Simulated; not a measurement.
# C2H6BN: Born-Oppenheimer dynamics

Aim: follow C2H6BN for 20 steps with a Nosé-Hoover thermostat (300 K) and see how far bonds stretch and how energy moves between motion and potential.

Computed with an electronic-structure code, Gaussian basis. Level: r2SCAN/6-31G*.

## (1) The relaxed structure

The geometry comes from an earlier relaxation with PBE0-D4 in a triple-zeta def2 set; it is a stationary point, not always the lowest conformer.

SMILES `[BH3-]C#[N+]C`, 10 atoms, charge 0, spin multiplicity 1.

Atoms are counted from 1 here; the program's logs count them from 0.

Bond lengths: B1–C2 1.535 Å, B1–H5 1.213 Å, B1–H6 1.213 Å, B1–H7 1.213 Å, C2–N3 1.155 Å, N3–C4 1.407 Å, C4–H8 1.091 Å, C4–H9 1.091 Å, C4–H10 1.091 Å. Angles: C2–B1–H5 106.1°, C2–B1–H6 106.1°, C2–B1–H7 106.1°, H5–B1–H6 112.6°, H5–B1–H7 112.6°, H6–B1–H7 112.6°, B1–C2–N3 180.0°, C2–N3–C4 179.9°, N3–C4–H8 109.7°, N3–C4–H9 109.7°, N3–C4–H10 109.7°, H8–C4–H9 109.3°, H8–C4–H10 109.3°, H9–C4–H10 109.3°.

## (2) Dynamics

in.yaml

```yaml
crystal:
  periodic: [false, false, false]
  atoms:
    - {symbol: B, position_ang: [-1.081478, 1.189964, -1.304463]}
    - {symbol: C, position_ang: [-0.280516, 0.306960, -0.338235]}
    - {symbol: N, position_ang: [0.322557, -0.357222, 0.389788]}
    - {symbol: C, position_ang: [1.058326, -1.164428, 1.276473]}
    - {symbol: H, position_ang: [-1.429555, 0.465658, -2.212542]}
    - {symbol: H, position_ang: [-2.018125, 1.621822, -0.666757]}
    - {symbol: H, position_ang: [-0.322846, 2.063115, -1.668613]}
    - {symbol: H, position_ang: [1.140271, -2.174319, 0.872292]}
    - {symbol: H, position_ang: [2.057760, -0.747950, 1.409308]}
    - {symbol: H, position_ang: [0.553606, -1.203609, 2.242750]}
basis:
  gaussian: {orbitals: "6-31G*"}
hamiltonian: {xc: {name: r2SCAN}}
md: {timestep: 1 fs, n_steps: 20, ensemble: nvt_nose_hoover, temperature: 300, initial_velocities: maxwell_boltzmann, seed: 950}
```

Started as:

```bash
dft run in.yaml --threads 4 --pin off --events-out ev --progress --plain --max-ram 10444MiB
```

The log of the run:

```text
Functional definition: r2SCAN
  name "r2SCAN"
  cite "Furness, Kaplan, Ning, Perdew & Sun, J. Phys. Chem. Lett. 11, 8208 (2020) doi:10.1021/acs.jpclett.0c02405"
  cite "Furness, Kaplan, Ning, Perdew & Sun, J. Phys. Chem. Lett. 11, 9248 (2020) doi:10.1021/acs.jpclett.0c03077"
  parent r2scan
  parameter k0 = 0.174
  parameter k1 = 0.065
  parameter a1 = 4.9479
  exchange = r2scan_x(k0 = k0, k1 = k1, a1 = a1)
  correlation = r2scan_c
919 factors; their error is unknown
mean field evaluation 1: about -4329.9630 eV, gradient 4.0e1 eV
mean field evaluation 2: about -4330.7492 eV, gradient 3.7e1 eV
mean field evaluation 4: about -4334.1312 eV, gradient 2.9e0 eV
mean field evaluation 8: about -4334.1548 eV, gradient 4.4e-2 eV
mean field evaluation 16: about -4334.1071 eV, gradient 1.8e-5 eV
mean field -4334.10710951 eV, -159.2754985111 hartree, gradient 1.8e-5 eV, S^2 0.000000; 0 other end points of the search recorded, 0 dependent functions left out
the calculation of the forces begins
reference -4334.10711643 eV, -159.2754987653 hartree; 15, 15 occupied and 57, 57 virtual orbitals, 919 factors
md step     0: t =     0.00 fs  T =   300.0 K  F+E_penalty+E_count = -4334.10710951 eV  E_kin = 0.310224 eV  conserved = -4333.79688551 eV  (26 SCF iters)
these checks for a lower state are left out or cut short: starts, cluster_reference, orbital_swaps, neighbouring_geometries, increment
919 factors; their error is unknown
mean field -4334.08194829 eV, -159.2745738533 hartree, gradient 1.2e-5 eV, S^2 0.000000; 0 other end points of the search recorded, 0 dependent functions left out
the calculation of the forces begins
reference -4334.08195524 eV, -159.2745741089 hartree; 15, 15 occupied and 57, 57 virtual orbitals, 919 factors
md step     1: t =     1.00 fs  T =   277.2 K  F+E_penalty+E_count = -4334.08194829 eV  E_kin = 0.286647 eV  conserved = -4333.79530199 eV  (30 SCF iters)
these checks for a lower state are left out or cut short: starts, cluster_reference, orbital_swaps, neighbouring_geometries, increment
919 factors; their error is unknown
mean field -4334.02667268 eV, -159.2725425123 hartree, gradient 1.2e-5 eV, S^2 0.000000; 0 other end points of the search recorded, 0 dependent functions left out
the calculation of the forces begins
reference -4334.02667967 eV, -159.2725427690 hartree; 15, 15 occupied and 57, 57 virtual orbitals, 919 factors
md step     2: t =     2.00 fs  T =   226.6 K  F+E_penalty+E_count = -4334.02667268 eV  E_kin = 0.234298 eV  conserved = -4333.79238004 eV  (31 SCF iters)
these checks for a lower state are left out or cut short: starts, cluster_reference, orbital_swaps, neighbouring_geometries, increment
919 factors; their error is unknown
mean field evaluation 32: about -4334.0231 eV, gradient 1.1e0 eV
mean field -4333.98512633 eV, -159.2710157120 hartree, gradient 1.3e-5 eV, S^2 0.000000; 0 other end points of the search recorded, 0 dependent functions left out
the calculation of the forces begins
reference -4333.98513333 eV, -159.2710159691 hartree; 15, 15 occupied and 57, 57 virtual orbitals, 919 factors
md step     3: t =     3.00 fs  T =   187.8 K  F+E_penalty+E_count = -4333.98512633 eV  E_kin = 0.194216 eV  conserved = -4333.79092960 eV  (31 SCF iters)
these checks for a lower state are left out or cut short: starts, cluster_reference, orbital_swaps, neighbouring_geometries, increment
919 factors; their error is unknown
mean field -4333.97977878 eV, -159.2708191930 hartree, gradient 1.3e-5 eV, S^2 0.000000; 0 other end points of the search recorded, 0 dependent functions left out
the calculation of the forces begins
reference -4333.97978576 eV, -159.2708194497 hartree; 15, 15 occupied and 57, 57 virtual orbitals, 919 factors
md step     4: t =     4.00 fs  T =   181.7 K  F+E_penalty+E_count = -4333.97977878 eV  E_kin = 0.187883 eV  conserved = -4333.79194158 eV  (31 SCF iters)
these checks for a lower state are left out or cut short: starts, cluster_reference, orbital_swaps, neighbouring_geometries, increment
919 factors; their error is unknown
mean field -4333.99551133 eV, -159.2713973537 hartree, gradient 1.3e-5 eV, S^2 0.000000; 0 other end points of the search recorded, 0 dependent functions left out
the calculation of the forces begins
reference -4333.99551828 eV, -159.2713976092 hartree; 15, 15 occupied and 57, 57 virtual orbitals, 919 factors
md step     5: t =     5.00 fs  T =   194.7 K  F+E_penalty+E_count = -4333.99551133 eV  E_kin = 0.201297 eV  conserved = -4333.79430317 eV  (31 SCF iters)
these checks for a lower state are left out or cut short: starts, cluster_reference, orbital_swaps, neighbouring_geometries, increment
919 factors; their error is unknown
mean field -4333.99696972 eV, -159.2714509487 hartree, gradient 1.2e-5 eV, S^2 0.000000; 0 other end points of the search recorded, 0 dependent functions left out
the calculation of the forces begins
reference -4333.99697664 eV, -159.2714512027 hartree; 15, 15 occupied and 57, 57 virtual orbitals, 919 factors
md step     6: t =     6.00 fs  T =   194.9 K  F+E_penalty+E_count = -4333.99696972 eV  E_kin = 0.201540 eV  conserved = -4333.79557662 eV  (31 SCF iters)
these checks for a lower state are left out or cut short: starts, cluster_reference, orbital_swaps, neighbouring_geometries, increment
919 factors; their error is unknown
mean field evaluation 64: about -4333.9662 eV, gradient 6.7e-4 eV
mean field -4333.96622599 eV, -159.2703211372 hartree, gradient 1.2e-5 eV, S^2 0.000000; 0 other end points of the search recorded, 0 dependent functions left out
the calculation of the forces begins
reference -4333.96623286 eV, -159.2703213897 hartree; 15, 15 occupied and 57, 57 virtual orbitals, 919 factors
md step     7: t =     7.00 fs  T =   166.8 K  F+E_penalty+E_count = -4333.96622599 eV  E_kin = 0.172493 eV  conserved = -4333.79394670 eV  (31 SCF iters)
these checks for a lower state are left out or cut short: starts, cluster_reference, orbital_swaps, neighbouring_geometries, increment
919 factors; their error is unknown
mean field -4333.92818154 eV, -159.2689230295 hartree, gradient 1.2e-5 eV, S^2 0.000000; 0 other end points of the search recorded, 0 dependent functions left out
the calculation of the forces begins
reference -4333.92818839 eV, -159.2689232811 hartree; 15, 15 occupied and 57, 57 virtual orbitals, 919 factors
md step     8: t =     8.00 fs  T =   132.9 K  F+E_penalty+E_count = -4333.92818154 eV  E_kin = 0.137431 eV  conserved = -4333.79103364 eV  (31 SCF iters)
these checks for a lower state are left out or cut short: starts, cluster_reference, orbital_swaps, neighbouring_geometries, increment
919 factors; their error is unknown
mean field -4333.92509570 eV, -159.2688096271 hartree, gradient 1.2e-5 eV, S^2 0.000000; 0 other end points of the search recorded, 0 dependent functions left out
the calculation of the forces begins
reference -4333.92510255 eV, -159.2688098787 hartree; 15, 15 occupied and 57, 57 virtual orbitals, 919 factors
md step     9: t =     9.00 fs  T =   130.3 K  F+E_penalty+E_count = -4333.92509570 eV  E_kin = 0.134758 eV  conserved = -4333.79069669 eV  (31 SCF iters)
these checks for a lower state are left out or cut short: starts, cluster_reference, orbital_swaps, neighbouring_geometries, increment
919 factors; their error is unknown
mean field -4333.96233227 eV, -159.2701780456 hartree, gradient 1.3e-5 eV, S^2 0.000000; 0 other end points of the search recorded, 0 dependent functions left out
the calculation of the forces begins
reference -4333.96233913 eV, -159.2701782980 hartree; 15, 15 occupied and 57, 57 virtual orbitals, 919 factors
md step    10: t =    10.00 fs  T =   164.1 K  F+E_penalty+E_count = -4333.96233227 eV  E_kin = 0.169652 eV  conserved = -4333.79314151 eV  (30 SCF iters)
these checks for a lower state are left out or cut short: starts, cluster_reference, orbital_swaps, neighbouring_geometries, increment
919 factors; their error is unknown
mean field -4334.00463831 eV, -159.2717327641 hartree, gradient 1.3e-5 eV, S^2 0.000000; 0 other end points of the search recorded, 0 dependent functions left out
the calculation of the forces begins
reference -4334.00464522 eV, -159.2717330179 hartree; 15, 15 occupied and 57, 57 virtual orbitals, 919 factors
md step    11: t =    11.00 fs  T =   203.3 K  F+E_penalty+E_count = -4334.00463831 eV  E_kin = 0.210192 eV  conserved = -4333.79505325 eV  (31 SCF iters)
these checks for a lower state are left out or cut short: starts, cluster_reference, orbital_swaps, neighbouring_geometries, increment
919 factors; their error is unknown
mean field evaluation 96: about -4334.0655 eV, gradient 6.9e-3 eV
mean field -4334.02236573 eV, -159.2723842345 hartree, gradient 1.3e-5 eV, S^2 0.000000; 0 other end points of the search recorded, 0 dependent functions left out
the calculation of the forces begins
reference -4334.02237267 eV, -159.2723844898 hartree; 15, 15 occupied and 57, 57 virtual orbitals, 919 factors
md step    12: t =    12.00 fs  T =   220.7 K  F+E_penalty+E_count = -4334.02236573 eV  E_kin = 0.228254 eV  conserved = -4333.79490008 eV  (31 SCF iters)
these checks for a lower state are left out or cut short: starts, cluster_reference, orbital_swaps, neighbouring_geometries, increment
919 factors; their error is unknown
mean field -4334.01634113 eV, -159.2721628347 hartree, gradient 1.4e-5 eV, S^2 0.000000; 0 other end points of the search recorded, 0 dependent functions left out
the calculation of the forces begins
reference -4334.01634811 eV, -159.2721630913 hartree; 15, 15 occupied and 57, 57 virtual orbitals, 919 factors
md step    13: t =    13.00 fs  T =   216.3 K  F+E_penalty+E_count = -4334.01634113 eV  E_kin = 0.223712 eV  conserved = -4333.79361739 eV  (31 SCF iters)
these checks for a lower state are left out or cut short: starts, cluster_reference, orbital_swaps, neighbouring_geometries, increment
919 factors; their error is unknown
mean field -4334.00559634 eV, -159.2717679709 hartree, gradient 1.3e-5 eV, S^2 0.000000; 0 other end points of the search recorded, 0 dependent functions left out
the calculation of the forces begins
reference -4334.00560333 eV, -159.2717682279 hartree; 15, 15 occupied and 57, 57 virtual orbitals, 919 factors
md step    14: t =    14.00 fs  T =   207.1 K  F+E_penalty+E_count = -4334.00559634 eV  E_kin = 0.214165 eV  conserved = -4333.79262497 eV  (31 SCF iters)
these checks for a lower state are left out or cut short: starts, cluster_reference, orbital_swaps, neighbouring_geometries, increment
919 factors; their error is unknown
mean field -4334.00498132 eV, -159.2717453693 hartree, gradient 1.3e-5 eV, S^2 0.000000; 0 other end points of the search recorded, 0 dependent functions left out
the calculation of the forces begins
reference -4334.00498830 eV, -159.2717456260 hartree; 15, 15 occupied and 57, 57 virtual orbitals, 919 factors
md step    15: t =    15.00 fs  T =   206.5 K  F+E_penalty+E_count = -4334.00498132 eV  E_kin = 0.213539 eV  conserved = -4333.79285123 eV  (30 SCF iters)
these checks for a lower state are left out or cut short: starts, cluster_reference, orbital_swaps, neighbouring_geometries, increment
919 factors; their error is unknown
mean field evaluation 128: about -4334.0108 eV, gradient 1.2e-5 eV
mean field -4334.01076257 eV, -159.2719578263 hartree, gradient 1.3e-5 eV, S^2 0.000000; 0 other end points of the search recorded, 0 dependent functions left out
the calculation of the forces begins
reference -4334.01076952 eV, -159.2719580819 hartree; 15, 15 occupied and 57, 57 virtual orbitals, 919 factors
md step    16: t =    16.00 fs  T =   211.1 K  F+E_penalty+E_count = -4334.01076257 eV  E_kin = 0.218323 eV  conserved = -4333.79407907 eV  (30 SCF iters)
these checks for a lower state are left out or cut short: starts, cluster_reference, orbital_swaps, neighbouring_geometries, increment
919 factors; their error is unknown
mean field -4334.00523316 eV, -159.2717546245 hartree, gradient 1.2e-5 eV, S^2 0.000000; 0 other end points of the search recorded, 0 dependent functions left out
the calculation of the forces begins
reference -4334.00524008 eV, -159.2717548787 hartree; 15, 15 occupied and 57, 57 virtual orbitals, 919 factors
919 factors; their error is unknown
mean field -4334.00523316 eV, -159.2717546245 hartree, gradient 1.3e-5 eV, S^2 0.000000; 1 other end points of the search recorded, 0 dependent functions left out
the calculation of the forces begins
reference -4334.00524008 eV, -159.2717548787 hartree; 15, 15 occupied and 57, 57 virtual orbitals, 919 factors
md step    17: t =    17.00 fs  T =   205.5 K  F+E_penalty+E_count = -4334.00523316 eV  E_kin = 0.212511 eV  conserved = -4333.79460503 eV  (27 SCF iters)
these checks for a lower state are left out or cut short: starts, cluster_reference, orbital_swaps, neighbouring_geometries, increment
919 factors; their error is unknown
mean field evaluation 160: about -4333.9823 eV, gradient 6.8e-4 eV
mean field -4333.98227389 eV, -159.2709108867 hartree, gradient 1.1e-5 eV, S^2 0.000000; 0 other end points of the search recorded, 0 dependent functions left out
the calculation of the forces begins
reference -4333.98228077 eV, -159.2709111397 hartree; 15, 15 occupied and 57, 57 virtual orbitals, 919 factors
md step    18: t =    18.00 fs  T =   185.0 K  F+E_penalty+E_count = -4333.98227389 eV  E_kin = 0.191289 eV  conserved = -4333.79310865 eV  (30 SCF iters)
these checks for a lower state are left out or cut short: starts, cluster_reference, orbital_swaps, neighbouring_geometries, increment
919 factors; their error is unknown
mean field -4333.96394046 eV, -159.2702371457 hartree, gradient 1.1e-5 eV, S^2 0.000000; 0 other end points of the search recorded, 0 dependent functions left out
the calculation of the forces begins
reference -4333.96394733 eV, -159.2702373981 hartree; 15, 15 occupied and 57, 57 virtual orbitals, 919 factors
md step    19: t =    19.00 fs  T =   168.9 K  F+E_penalty+E_count = -4333.96394046 eV  E_kin = 0.174675 eV  conserved = -4333.79162171 eV  (31 SCF iters)
these checks for a lower state are left out or cut short: starts, cluster_reference, orbital_swaps, neighbouring_geometries, increment
919 factors; their error is unknown
mean field -4333.97039127 eV, -159.2704742084 hartree, gradient 1.1e-5 eV, S^2 0.000000; 0 other end points of the search recorded, 0 dependent functions left out
the calculation of the forces begins
reference -4333.97039814 eV, -159.2704744609 hartree; 15, 15 occupied and 57, 57 virtual orbitals, 919 factors
919 factors; their error is unknown
mean field evaluation 192: about -4333.9704 eV, gradient 3.0e-4 eV
mean field -4333.97039127 eV, -159.2704742084 hartree, gradient 1.2e-5 eV, S^2 0.000000; 1 other end points of the search recorded, 0 dependent functions left out
the calculation of the forces begins
reference -4333.97039814 eV, -159.2704744609 hartree; 15, 15 occupied and 57, 57 virtual orbitals, 919 factors
md step    20: t =    20.00 fs  T =   174.1 K  F+E_penalty+E_count = -4333.97039127 eV  E_kin = 0.180006 eV  conserved = -4333.79298389 eV  (27 SCF iters)
Total energy: -4333.97039814 eV, -159.2704744609 hartree
Atom 0 at    -1.093156     1.237024    -1.332415 Å, force     0.764698    -0.530631     0.473724 eV/Å
Atom 1 at    -0.340157     0.237513    -0.347540 Å, force     0.336122     0.406569    -0.063640 eV/Å
Atom 2 at     0.330017    -0.364290     0.408698 Å, force    -0.707036     0.310588    -0.880111 eV/Å
Atom 3 at     1.090946    -1.158469     1.284348 Å, force    -0.456735     0.824809     0.088657 eV/Å
Atom 4 at    -1.602043     0.568131    -2.223242 Å, force    -0.200387     0.266747     0.344093 eV/Å
Atom 5 at    -1.758651     1.927182    -0.568618 Å, force    -0.193006    -0.217593    -0.366847 eV/Å
Atom 6 at    -0.148600     1.889175    -1.776116 Å, force    -0.144709    -0.109489     0.080996 eV/Å
Atom 7 at     1.424035    -2.049918     0.806427 Å, force     0.316420    -0.854909    -0.486870 eV/Å
Atom 8 at     1.915739    -0.581808     1.648974 Å, force     0.891164     0.401808     0.089302 eV/Å
Atom 9 at     0.494186    -1.378020     2.143040 Å, force    -0.606531    -0.497899     0.720695 eV/Å
Dipole moment:     0.670287    -0.772498     0.830704 e Å
```

Wall time 21 s (4 threads of Arm Neoverse V1, shared host); peak memory 0.41 GiB.

## (3) The trajectory

Step by step, with energies from the first frame:

| time (fs) | T (K) | potential (meV) | conserved (meV) | B1–C2 (Å) |
| --- | --- | --- | --- | --- |
| 0.0 | 300 | 0.0 | 0.00 | 1.535 |
| 1.0 | 277 | 25.2 | 1.58 | 1.530 |
| 2.0 | 227 | 80.4 | 4.51 | 1.525 |
| 3.0 | 188 | 122.0 | 5.96 | 1.518 |
| 4.0 | 182 | 127.3 | 4.94 | 1.510 |
| 5.0 | 195 | 111.6 | 2.58 | 1.503 |
| 6.0 | 195 | 110.1 | 1.31 | 1.498 |
| 7.0 | 167 | 140.9 | 2.94 | 1.494 |
| 8.0 | 133 | 178.9 | 5.85 | 1.495 |
| 9.0 | 130 | 182.0 | 6.19 | 1.498 |
| 10.0 | 164 | 144.8 | 3.74 | 1.505 |
| 11.0 | 203 | 102.5 | 1.83 | 1.514 |
| 12.0 | 221 | 84.7 | 1.99 | 1.526 |
| 13.0 | 216 | 90.8 | 3.27 | 1.538 |
| 14.0 | 207 | 101.5 | 4.26 | 1.550 |
| 15.0 | 207 | 102.1 | 4.03 | 1.562 |
| 16.0 | 211 | 96.3 | 2.81 | 1.572 |
| 17.0 | 206 | 101.9 | 2.28 | 1.580 |
| 18.0 | 185 | 124.8 | 3.78 | 1.586 |
| 19.0 | 169 | 143.2 | 5.26 | 1.590 |
| 20.0 | 174 | 136.7 | 3.90 | 1.592 |

Positions (Å) and forces (eV/Å) at 20.0 fs:

```xyz
10

B    -1.093    1.237   -1.332    0.765   -0.531    0.474
C    -0.340    0.238   -0.348    0.336    0.407   -0.064
N     0.330   -0.364    0.409   -0.707    0.311   -0.880
C     1.091   -1.158    1.284   -0.457    0.825    0.089
H    -1.602    0.568   -2.223   -0.200    0.267    0.344
H    -1.759    1.927   -0.569   -0.193   -0.218   -0.367
H    -0.149    1.889   -1.776   -0.145   -0.109    0.081
H     1.424   -2.050    0.806    0.316   -0.855   -0.487
H     1.916   -0.582    1.649    0.891    0.402    0.089
H     0.494   -1.378    2.143   -0.607   -0.498    0.721
```

## (4) Summary of results

| quantity | value |
| --- | --- |
| length | 20 steps of 1.0 fs |
| temperature, first and last frame | 300, 174 K |
| temperature, second half | mean 197 K, from 164 to 221 K |
| swing of the potential | 182 meV |
| largest change of the conserved energy | 6.19 meV |
| range of B1–C2 | 1.494 to 1.592 Å |

The temperature starts at 300 K and ranges from 130 to 300 K; in so small a system it swings widely. The conserved energy moves by 6.19 meV, 3.4 % of the potential's swing. B1–C2 swings most, by 0.10 Å; no bond breaks. A run of 20 fs gives no averages.
